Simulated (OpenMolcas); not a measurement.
# Rh⁵⁺ among point charges: CASSCF and CASPT2 levels and susceptibility, part 2 of 2

Aim: the splitting of the states of Rh⁵⁺ in the field of 2 point charges, its lowest levels with spin-orbit coupling and its magnetic susceptibility.

OpenMolcas 26.06; ANO-RCC-VDZP, DKH2, active space 4 electrons in 5 orbitals (4d), orbitals: per spin and parity. Surroundings: 2 point charges of -2 e arranged as a linear pair (D∞h), 1.88 Å from the ion. The steps go on from the part before.

### 7 CASPT2: IPEA 0.25, imaginary shift 0.1 (closed shells correlated: 4s 4p)

Input file a.inp:

```
>>> COPY JOB001 $Project.JobIph
&CASPT2
Multistate=5 1 2 3 4 5
NoMult
Frozen=8 6
IPEA=0.25
Imaginary=0.1
MaxIter=60
WThr=0.0 0.3 0.05
PrWF=0.5
NoMix
>>> COPY JOB002 $Project.JobIph
&CASPT2
Multistate=45 1 2 3 4 5 6 7 8 9 10 11 12 13 14 15 16 17 18 19 20 21 22
23 24 25 26 27 28 29 30 31 32 33 34 35 36 37 38 39 40 41 42 43 44 45
NoMult
Frozen=8 6
IPEA=0.25
Imaginary=0.1
MaxIter=60
WThr=0.0 0.3 0.05
PrWF=0.5
NoMix
>>> COPY JOB003 $Project.JobIph
&CASPT2
Multistate=50 1 2 3 4 5 6 7 8 9 10 11 12 13 14 15 16 17 18 19 20 21 22
23 24 25 26 27 28 29 30 31 32 33 34 35 36 37 38 39 40 41 42 43 44 45 46
47 48 49 50
NoMult
Frozen=8 6
IPEA=0.25
Imaginary=0.1
MaxIter=60
WThr=0.0 0.3 0.05
PrWF=0.5
NoMix
```

The program printed:

```text
Orbital specifications:
      -----------------------

      Symmetry species                           1   2
                                                ag  au
      Frozen orbitals                            8   6
      Inactive orbitals                          1   3
      Active orbitals                            5   0
      Secondary orbitals                         7  13
      Deleted orbitals                           0   0
      Number of basis functions                 21  22
Type of calculation                        SS-CASPT2
      Fock operator                              state-specific
      IPEA shift                                 0.25
      Real shift                                 0.00
      Imaginary shift                            0.10
      The input orbitals will be transformed to quasi-canonical
Reference energy:       -4780.3251297167
      E2 (Non-variational):      -0.2119096264
      Shift correction:          -0.0000789931
      E2 (Variational):          -0.2119886196
      Total energy:           -4780.5371183362
      Residual norm:              0.0000000356
      Reference weight:           0.96171
      Contributions to the CASPT2 correlation energy
      Active & Virtual Only:         -0.0288130022
      One Inactive Excited:          -0.1061674995
      Two Inactive Excited:          -0.0769291247
Reference energy:       -4780.2912125377
      E2 (Non-variational):      -0.2123703156
      Shift correction:          -0.0000797746
      E2 (Variational):          -0.2124500902
      Total energy:           -4780.5036626279
      Residual norm:              0.0000000598
      Reference weight:           0.96154
      Contributions to the CASPT2 correlation energy
      Active & Virtual Only:         -0.0287302185
      One Inactive Excited:          -0.1064773079
      Two Inactive Excited:          -0.0771627892
::    CASPT2 Root  1     Total energy:  -4780.53711834
::    CASPT2 Root  2     Total energy:  -4780.50366263
::    CASPT2 Root  3     Total energy:  -4780.50366263
::    CASPT2 Root  4     Total energy:  -4780.44825044
::    CASPT2 Root  5     Total energy:  -4780.44821035
Orbital specifications:
      -----------------------

      Symmetry species                           1   2
                                                ag  au
      Frozen orbitals                            8   6
      Inactive orbitals                          1   3
      Active orbitals                            5   0
      Secondary orbitals                         7  13
      Deleted orbitals                           0   0
      Number of basis functions                 21  22
Type of calculation                        SS-CASPT2
      Fock operator                              state-specific
      IPEA shift                                 0.25
      Real shift                                 0.00
      Imaginary shift                            0.10
      The input orbitals will be transformed to quasi-canonical
Reference energy:       -4780.2276800972
      E2 (Non-variational):      -0.2187195750
      Shift correction:          -0.0000849413
      E2 (Variational):          -0.2188045163
      Total energy:           -4780.4464846135
      Residual norm:              0.0000008982
      Reference weight:           0.95998
      Contributions to the CASPT2 correlation energy
      Active & Virtual Only:         -0.0289195494
      One Inactive Excited:          -0.1140436124
      Two Inactive Excited:          -0.0757564131
Reference energy:       -4780.2276800972
      E2 (Non-variational):      -0.2187178821
      Shift correction:          -0.0000849377
      E2 (Variational):          -0.2188028198
      Total energy:           -4780.4464829170
      Residual norm:              0.0000008981
      Reference weight:           0.95998
      Contributions to the CASPT2 correlation energy
      Active & Virtual Only:         -0.0289180925
      One Inactive Excited:          -0.1140433503
      Two Inactive Excited:          -0.0757564393
::    CASPT2 Root  1     Total energy:  -4780.44648461
::    CASPT2 Root  2     Total energy:  -4780.44648292
::    CASPT2 Root  3     Total energy:  -4780.43824559
::    CASPT2 Root  4     Total energy:  -4780.43824832
::    CASPT2 Root  5     Total energy:  -4780.44013787
::    CASPT2 Root  6     Total energy:  -4780.44013787
::    CASPT2 Root  7     Total energy:  -4780.42898735
::    CASPT2 Root  8     Total energy:  -4780.42898259
::    CASPT2 Root  9     Total energy:  -4780.42695282
::    CASPT2 Root 10     Total energy:  -4780.42419701
::    CASPT2 Root 11     Total energy:  -4780.42421023
::    CASPT2 Root 12     Total energy:  -4780.41245468
::    CASPT2 Root 13     Total energy:  -4780.41245443
::    CASPT2 Root 14     Total energy:  -4780.41674559
::    CASPT2 Root 15     Total energy:  -4780.40375544
::    CASPT2 Root 16     Total energy:  -4780.40375544
::    CASPT2 Root 17     Total energy:  -4780.39203469
::    CASPT2 Root 18     Total energy:  -4780.39571627
::    CASPT2 Root 19     Total energy:  -4780.39571618
::    CASPT2 Root 20     Total energy:  -4780.39556681
::    CASPT2 Root 21     Total energy:  -4780.39556681
::    CASPT2 Root 22     Total energy:  -4780.37203639
::    CASPT2 Root 23     Total energy:  -4780.37203639
::    CASPT2 Root 24     Total energy:  -4780.36252262
::    CASPT2 Root 25     Total energy:  -4780.35422233
::    CASPT2 Root 26     Total energy:  -4780.35422111
::    CASPT2 Root 27     Total energy:  -4780.34498728
::    CASPT2 Root 28     Total energy:  -4780.34494406
::    CASPT2 Root 29     Total energy:  -4780.34337485
::    CASPT2 Root 30     Total energy:  -4780.34337518
Orbital specifications:
      -----------------------

      Symmetry species                           1   2
                                                ag  au
      Frozen orbitals                            8   6
      Inactive orbitals                          1   3
      Active orbitals                            5   0
      Secondary orbitals                         7  13
      Deleted orbitals                           0   0
      Number of basis functions                 21  22
Type of calculation                        SS-CASPT2
      Fock operator                              state-specific
      IPEA shift                                 0.25
      Real shift                                 0.00
      Imaginary shift                            0.10
      The input orbitals will be transformed to quasi-canonical
Reference energy:       -4780.1807093499
      E2 (Non-variational):      -0.2174321652
      Shift correction:          -0.0000843398
      E2 (Variational):          -0.2175165050
      Total energy:           -4780.3982258549
      Residual norm:              0.0000005561
      Reference weight:           0.96009
      Contributions to the CASPT2 correlation energy
      Active & Virtual Only:         -0.0235815018
      One Inactive Excited:          -0.1239403568
      Two Inactive Excited:          -0.0699103066
Reference energy:       -4780.1807093499
      E2 (Non-variational):      -0.2174321652
      Shift correction:          -0.0000843398
      E2 (Variational):          -0.2175165050
      Total energy:           -4780.3982258549
      Residual norm:              0.0000005561
      Reference weight:           0.96009
      Contributions to the CASPT2 correlation energy
      Active & Virtual Only:         -0.0235815018
      One Inactive Excited:          -0.1239403568
      Two Inactive Excited:          -0.0699103066
::    CASPT2 Root  1     Total energy:  -4780.39822585
::    CASPT2 Root  2     Total energy:  -4780.39822585
::    CASPT2 Root  3     Total energy:  -4780.39830528
::    CASPT2 Root  4     Total energy:  -4780.39142500
::    CASPT2 Root  5     Total energy:  -4780.39142500
::    CASPT2 Root  6     Total energy:  -4780.38842286
::    CASPT2 Root  7     Total energy:  -4780.38840966
::    CASPT2 Root  8     Total energy:  -4780.37964056
::    CASPT2 Root  9     Total energy:  -4780.37969011
::    CASPT2 Root 10     Total energy:  -4780.36504559
::    CASPT2 Root 11     Total energy:  -4780.36504561
::    CASPT2 Root 12     Total energy:  -4780.37575976
::    CASPT2 Root 13     Total energy:  -4780.36802409
::    CASPT2 Root 14     Total energy:  -4780.36804568
::    CASPT2 Root 15     Total energy:  -4780.35796727
::    CASPT2 Root 16     Total energy:  -4780.35796750
::    CASPT2 Root 17     Total energy:  -4780.35453292
::    CASPT2 Root 18     Total energy:  -4780.35453209
::    CASPT2 Root 19     Total energy:  -4780.35332786
::    CASPT2 Root 20     Total energy:  -4780.35332832
::    CASPT2 Root 21     Total energy:  -4780.34087387
::    CASPT2 Root 22     Total energy:  -4780.34087387
::    CASPT2 Root 23     Total energy:  -4780.32917627
::    CASPT2 Root 24     Total energy:  -4780.32910753
::    CASPT2 Root 25     Total energy:  -4780.32846849
::    CASPT2 Root 26     Total energy:  -4780.32485708
::    CASPT2 Root 27     Total energy:  -4780.32486284
::    CASPT2 Root 28     Total energy:  -4780.31490850
::    CASPT2 Root 29     Total energy:  -4780.31490850
::    CASPT2 Root 30     Total energy:  -4780.27985476
```

This run took 5 s in all on 1 thread of Arm Neoverse V2, shared host.

SS-CASPT2: lowest energy less the reference's lowest, -0.2120 hartree; reference weights 0.952 to 0.962.

States without spin-orbit coupling:

| state | degeneracy | E (cm-1) | free-ion L (%) |
| --- | --- | --- | --- |
| 5Sigma | 1 | 0 | D (100) |
| 5Pi | 2 | 7343 | D (100) |
| 5Delta | 2 | 19509 | D (100) |
| 3Phi | 2 | 19892 | H (54) |
| 3Pi | 2 | 21285 | G (34) |
| 3Gamma | 2 | 21700 | H (71) |
| 3Delta | 2 | 23733 | G (42) |
| 3Sigma | 1 | 24179 | F (53) |
| 3Delta | 2 | 24782 | F (52) |
| 3Sigma | 1 | 26419 | G (73) |
| 3H | 2 | 27361 | H (100) |
| 3Pi | 2 | 29270 | H (42) |
| 1Sigma | 1 | 30466 | G (63) |
| 1I | 2 | 30483 | I (100) |
| 3Phi | 2 | 31034 | F (81) |
| 3Pi | 2 | 31067 | P (68) |
| 3Sigma | 1 | 31842 | H (89) |
| 1Pi | 2 | 31976 | G (64) |
| 1Phi | 2 | 32636 | F (54) |
| 1Delta | 2 | 34557 | G (70) |
| 1Sigma | 1 | 35414 | S (47) |
| 3Pi | 2 | 36231 | F (39) |
| 1Delta | 2 | 37110 | D (72) |
| 1H | 2 | 37766 | I (100) |

With spin-orbit coupling:

| E (cm-1) | Degeneracy | 2S+1 | g |
| --- | --- | --- | --- |
| 0 | 1 | 5 |  |
| 150 | 2 | 5 | 0.00 0.00 3.99 |
| 540 | 2 | 5 | 0.00 0.00 7.95 |
| 7300 | 2 | 5 | 0.00 0.00 5.82 |
| 7480 | 1 | 5 |  |
| 7770 | 1 | 5 |  |
| 8020 | 2 | 5 | 0.00 0.00 2.15 |
| 8350 | 2 | 5 | 0.00 0.00 6.00 |
| 8640 | 2 | 5 | 0.00 0.00 9.93 |
| 18000 | 1 | 5 |  |
| 18120 | 1 | 5 |  |
| 18800 | 2 | 3 | 0.00 0.00 6.10 |
| 19160 | 2 | 3 | 0.00 0.00 5.15 |
| 19230 | 2 | 5 | 0.00 0.00 0.13 |
| 19690 | 2 | 3 | 0.00 0.00 9.61 |
| 20140 | 2 | 5 | 0.00 0.00 4.07 |
| 20840 | 2 | 5 | 0.00 0.00 7.75 |
| 20880 | 2 | 3 | 0.00 0.00 2.85 |
| 21110 | 2 | 5 | 0.00 0.00 11.19 |
| 21140 | 2 | 3 | 0.00 0.00 2.07 |
| 21980 | 1 | 3 |  |
| 22300 | 2 | 3 | 0.00 0.00 11.90 |
| 22600 | 2 | 3 | 0.00 0.00 8.94 |
| 22680 | 2 | 3 | 0.00 0.00 4.96 |

Powder χT (cm³ K/mol): 0.04 at 2 K, 0.09 at 5 K, 0.19 at 10 K, 0.37 at 20 K, 0.91 at 50 K, 1.48 at 100 K, 1.73 at 150 K, 1.87 at 200 K, 1.96 at 250 K, 2.02 at 300 K.

### 8 The methods side by side

A. CASSCF
B. SS-CASPT2, IPEA 0.25, imaginary shift 0.1 (closed shells correlated: 4s 4p)

| method | ground state | first state of that spin (cm-1) | first gap with spin-orbit (cm-1) | χT at 300 K |
| --- | --- | --- | --- | --- |
| A | 5Sigma | 5Pi 7444 | 140.4 | 2.05 |
| B | 5Sigma | 5Pi 7343 | 151.0 | 2.02 |

### 9 What came out

What follows sums up all 2 parts.

| quantity | value |
| --- | --- |
| method | SS-CASPT2, IPEA 0.25, imaginary shift 0.1 (closed shells correlated: 4s 4p) |
| spin-free ground state | 5Sigma, 1-fold in its orbital part |
| first state of the same spin within the active space | 5Pi at 7340 cm⁻¹ |
| lowest level | 1-fold |
| next level | 151.0 cm⁻¹ |
| χT at 300 K | 2.02 cm³ K/mol |
| effective moment at 300 K | 4.02 μB |

Cost by method:

| method | time of its own steps | time with the reference |
| --- | --- | --- |
| A. CASSCF | 20 s | 20 s |
| B. SS-CASPT2, IPEA 0.25, imaginary shift 0.1, +4s 4p | 5 s | 25 s |

Times are of one thread on a shared host.

**Reading.** The spin-free ground state (5Sigma) comes to 100 % from free-ion D terms and keeps the highest spin of the shell. χT at 300 K is 2.02, against 3.01 cm³ K/mol for the spin alone, so spin-orbit coupling lowers it. An active space of the d shell alone favours high spin; real ions in strong fields can be low spin. CASPT2 does not keep the components of a term degenerate, and the means are used. The field of point charges can differ much from that of real complexes. With metal d orbitals alone active, the gaps between spin states are rough; where two lie within a few thousand cm-1, their order is open. This is an electrostatic model: the charges have no orbitals.
